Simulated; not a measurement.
# Sb: stress in a strained cell

Sb is deformed so: equal xx and yy strain of +1 %. What stress and forces result, by LAPW, PAW and all-electron datasets made for the crystal?

Method: DFT LDA, scalar-relativistic.

## 1. Starting point

Symmetry: P6_3/mmc, No. 194, hexagonal system. The conventional cell has a = 3.369 Å, b = 3.369 Å, c = 5.330 Å, α = 90.00°, β = 90.00°, γ = 120.00°. Around Sb (site symmetry -6m2) lie 12 Sb at 3.30 to 3.37 Å.

Coordinates:

```
Sb
1.0
     3.36900    0.00000    0.00000
    -1.68450    2.91764    0.00000
     0.00000    0.00000    5.33000
Sb
2
Direct
  0.33333 0.66667 0.25000
  0.66667 0.33333 0.75000
```

Atoms are numbered in the order of the input: Sb1, Sb2.

## 2. The deformed structure

Space group P6_3/mmc before, P6_3/mmc after.

## 3. LAPW, all electrons

Contents of input.yaml:

```yaml
crystal:
  lattice:
    - [3.4026901813, 0.0, 0.0]
    - [-1.7013450907, 2.9468161382, 0.0]
    - [0.0, 0.0, 5.33]
  atoms:
    - { symbol: Sb, position: [0.3333333333, 0.6666666667, 0.25] }
    - { symbol: Sb, position: [0.6666666667, 0.3333333333, 0.75] }
kpoints:
  mp_grid: { grid: [12, 12, 7] }
  band_path:
    path:
      - [0.0, 0.0, 0.0]
      - [0.5, 0.0, 0.0]
      - [0.3333333333, 0.3333333333, 0.0]
      - [0.0, 0.0, 0.0]
      - [0.0, 0.0, 0.5]
      - [0.5, 0.0, 0.5]
      - [0.3333333333, 0.3333333333, 0.5]
      - [0.0, 0.0, 0.5]
      - [0.5, 0.0, 0.5]
    npoints: 5
scf:
  occupations: { method: fermi_dirac, width: 0.03 }
hamiltonian:
  xc: lda
  pseudopotentials: { kind: all_electron, lapw: { basis_error: 0.0005 } }
output:
  forces: true
  stress: true
  eigenvalues: true
```

Command:

```bash
$ dft run input.yaml --threads 1 --pin off --max-ram 3072MiB --backend cpu --events-out ev --progress --plain --runs-dir out
```

Standard output, shortened:

```text
LAPW: plane waves up to 6.806 Å⁻¹, error target 5.0e-4 eV per atom; small_component_spin mean_spin; Sb in spheres of 1.655 Å, 23 of its electrons in bands, Dirac shells []
[...]
Pseudopotentials: kind: all_electron
Pseudopotential: Sb, LAPW, valence charge 23, Koelling and Harmon's equation, gaussian nucleus
Functional definition: SPW92
[...]
Crystal: 2 atoms, lattice volume = 53.444 Å³
Basis set: ecut = 176.47522596256627 eV, 287 PW (Γ), exchange–correlation at level 2
Bands: 28, of which v1, the nominal top of the filled ones, is band 23 counted from 1 (22 counted from 0)
Symmetry: 24 space group operations
Space group: P63/mmc (ITA 194), of the structure as read, at distance tolerance 3.8e-5 Å
k-points: 76 of 1008
[...]
SCF iter   1: F=—  HF=-352438.896755 eV  |F-HF|=—  |Δ(HF+E_count)|=         —  Δρ=4.22e-3  dr2=5.67e-3  ethr=1.22e-5  ⟨swp⟩=3.8  Hψ=15241  notcnv=0
[...]
SCF iter   6: F=-352438.874996 eV  HF=-352438.874996 eV  |F-HF|=7.10e-9  |Δ(HF+E_count)|=   2.56e-8  Δρ=1.14e-5  dr2=6.33e-8  ethr=2.88e-9  ⟨swp⟩=2.0  Hψ=6314  notcnv=0
[...]
NSCF: frozen V_eff on 41 k-points
SCF converged after 6 iterations
Free energy (F): -352438.874996 eV
[...]
E sigma→0 (E₀):  -352438.873762 eV
Entropy (-TS):   -0.002469 eV (-1.234 meV/atom)
Fermi energy:    14.472287 eV
[...]
--- Forces (eV/Å), atoms counted from 1 ---
  atom   1  Sb     0.00000000    -0.00000000     0.00000000
  atom   2  Sb     0.00000000     0.00000000    -0.00000000
[...]
--- Stress (GPa, compression-positive) ---
       -2.262427      -0.000000      -0.000000
       -0.000000      -2.262427      -0.000000
       -0.000000      -0.000000      -3.327104
  P = ⅓ Tr σ = -2.6173 GPa (-26.173 kbar)
--- Band table (eV; the first three rows and the last of 76) ---
[...]
```

It took 15 s on 1 thread of Arm Neoverse V2, shared host; peak memory 0.36 GiB.

Result: pressure -2.62 GPa; no gap.

## 4. Frozen-core PAW

Contents of input.yaml:

```yaml
crystal:
  lattice:
    - [3.4026901813, 0.0, 0.0]
    - [-1.7013450907, 2.9468161382, 0.0]
    - [0.0, 0.0, 5.33]
  atoms:
    - { symbol: Sb, position: [0.3333333333, 0.6666666667, 0.25] }
    - { symbol: Sb, position: [0.6666666667, 0.3333333333, 0.75] }
kpoints:
  mp_grid: { grid: [12, 12, 7] }
scf:
  occupations: { method: fermi_dirac, width: 0.03 }
hamiltonian:
  xc: lda
  pseudopotentials: { kind: paw }
output:
  forces: true
  stress: true
  eigenvalues: true
  efg: { contact_densities: true }
```

Command:

```bash
$ dft run input.yaml --threads 1 --pin off --max-ram 3072MiB --backend cpu --events-out ev --progress --plain --runs-dir out
```

Standard output, shortened:

```text
Sb: output.efg is read without spin–orbit coupling, which moves field gradients at and beside such atoms by some per cent and up to a factor of two; PAW files take it under magnetization.noncollinear and magnetization.spin_orbit
[...]
Pseudopotentials: kind: paw
Pseudopotential: Sb, paw, valence charge 15, recommended cutoff 420 eV (normal)
[... 1 set-up line as earlier in the session ...]
[...]
Crystal: 2 atoms, lattice volume = 53.444 Å³
Basis set: ecut = 420 eV, 1085 PW (Γ)
Bands: 19, of which v1, the nominal top of the filled ones, is band 15 counted from 1 (14 counted from 0)
[... 2 set-up lines as earlier in the session ...]
k-points: 76 of 1008
[...]
SCF iter   1: F=—  HF=-12671.141982 eV  |F-HF|=—  |Δ(HF+E_count)|=         —  Δρ=6.63e-3  dr2=1.01e-2  ethr=1.77e-3  ⟨swp⟩=6.3  Hψ=7382  notcnv=0
[...]
  atom   1  Sb    -0.00000000    -0.00000000     0.00000000
  atom   2  Sb     0.00000000     0.00000000     0.00000000
[...]
--- Stress (GPa, compression-positive) ---
       -2.285951      -0.000000      -0.000000
        0.000000      -2.285951      -0.000000
       -0.000000      -0.000000      -3.350931
  P = ⅓ Tr σ = -2.6409 GPa (-26.409 kbar)
--- PAW observables at the nuclei: V_zz in 10²¹ V/m², potentials from the cell's mean, atoms counted from 1 ---
  atom   1  Sb V_zz =    +2.274441   η = 0.0000   by run symmetry: allowed
            electrostatic potential = -8411.535116 V   contact ρ = 1344808.507853 e/Å³
  atom   2  Sb V_zz =    +2.274441   η = 0.0000   by run symmetry: allowed
            electrostatic potential = -8411.535116 V   contact ρ = 1344808.507853 e/Å³
--- Band table (eV; the first three rows and the last of 76) ---
  k-point 0: bands = ["-17.7137", "-17.7107", "-17.7014", "-17.7014", "-17.6983", "-17.6983", "-17.6933", "-17.6933", "-17.6385", "-17.6385", "-1.5541", "2.6044", "5.7218", "14.5513", "14.5513", "16.3342", "16.3342", "17.3809", "18.8473"]
[...]
```

Wall time 4.2 s (1 thread of Arm Neoverse V2, shared host); peak memory 0.37 GiB.

This run gives: pressure -2.64 GPa; no gap; Vzz Sb1 2.27 (η = 0.00) (10²¹ V/m²).

## 5. All-electron PAW on datasets made for the crystal

input.yaml, as its differences from that of step 4:

```diff
@@ -14,3 +14,3 @@
   xc: lda
-  pseudopotentials: { kind: paw }
+  pseudopotentials: { kind: all_electron, datasets: crystal }
 output:
```

Command:

```bash
$ dft run input.yaml --threads 1 --pin off --max-ram 3072MiB --backend cpu --events-out ev --progress --plain --runs-dir out
```

Standard output, shortened:

```text
[...]
Sb: output.efg is read without spin–orbit coupling, which moves field gradients at and beside such atoms by some per cent and up to a factor of two; PAW files take it under magnetization.noncollinear and magnetization.spin_orbit
[...]
[... 1 set-up line as earlier in the session ...]
Pseudopotential: Sb, paw, valence charge 15, recommended cutoff 160 eV (normal), Koelling and Harmon's equation, gaussian nucleus
[... 1 set-up line as earlier in the session ...]
[...]
Crystal: 2 atoms, lattice volume = 53.444 Å³
Basis set: ecut = 160 eV, 251 PW (Γ)
Bands: 9, of which v1, the nominal top of the filled ones, is band 5 counted from 1 (4 counted from 0)
[... 2 set-up lines as earlier in the session ...]
k-points: 76 of 1008
[...]
        0.000000      -2.263895      -0.000000
       -0.000000      -0.000000      -3.327301
  P = ⅓ Tr σ = -2.6184 GPa (-26.184 kbar)
  It holds what live shells' own plane waves past their cutoff add
--- PAW observables at the nuclei: V_zz in 10²¹ V/m², potentials from the cell's mean, atoms counted from 1 ---
  atom   1  Sb V_zz =    +2.260723   η = 0.0000   by run symmetry: allowed
            electrostatic potential = -8407.452157 V   contact ρ = 1344660.775070 e/Å³
  atom   2  Sb V_zz =    +2.260723   η = 0.0000   by run symmetry: allowed
            electrostatic potential = -8407.452157 V   contact ρ = 1344660.775070 e/Å³
--- Band table (eV; the first three rows and the last of 76) ---
  k-point 0: bands = ["1.4279", "5.5855", "8.7016", "17.5309", "17.5309", "19.3136", "19.3136", "20.3595", "21.8391"]
[...]
  guard bands above this table: 0 of the run's 9 bands, where the rule asks 2: the bands that hold charge and the lowest empty level above them stay in the table. A level can be missing at the table's top as with no guard band: raise scf.n_extra_bands
```

Wall time 4.5 s (1 thread of Arm Neoverse V2, shared host); peak memory 0.38 GiB.

Result: pressure -2.62 GPa; no gap; Vzz Sb1 2.26 (η = 0.00) (10²¹ V/m²).

## 6. Stress and forces compared

Stress (GPa, compression positive):

```csv
method,xx,yy,zz,yz,xz,xy
LAPW,-2.26,-2.26,-3.33,0.00,0.00,0.00
PAW,-2.29,-2.29,-3.35,0.00,0.00,0.00
crystal datasets,-2.26,-2.26,-3.33,0.00,0.00,0.00
```

| method | pressure (GPa) | Vzz Sb1 (10²¹ V/m²) | SCF cycles, all passes |
| --- | --- | --- | --- |
| LAPW | -2.62 | – | 6 |
| PAW | -2.64 | 2.27 | 7 |
| crystal datasets | -2.62 | 2.26 | 6 |

## 7. What came out

```
                                 quantity                                              value
                                 pressure  LAPW -2.62, PAW -2.64, crystal datasets -2.62 GPa
largest shear or deviatoric stress (LAPW)                                           0.71 GPa
```

What this shows: The largest part of the stress beyond the pressure is 0.71 GPa in size, in the zz component; the atoms are carried along and not relaxed. No run of the undeformed cell stands beside it, so the pressure holds what the given cell had before the change. PAW: stress within 0.02 GPa of LAPW. Crystal datasets: stress within 0.01 GPa of LAPW. Spin-orbit coupling is left out, though the cell holds Sb; in elements this heavy it can shift bands and gaps by tenths of an eV.
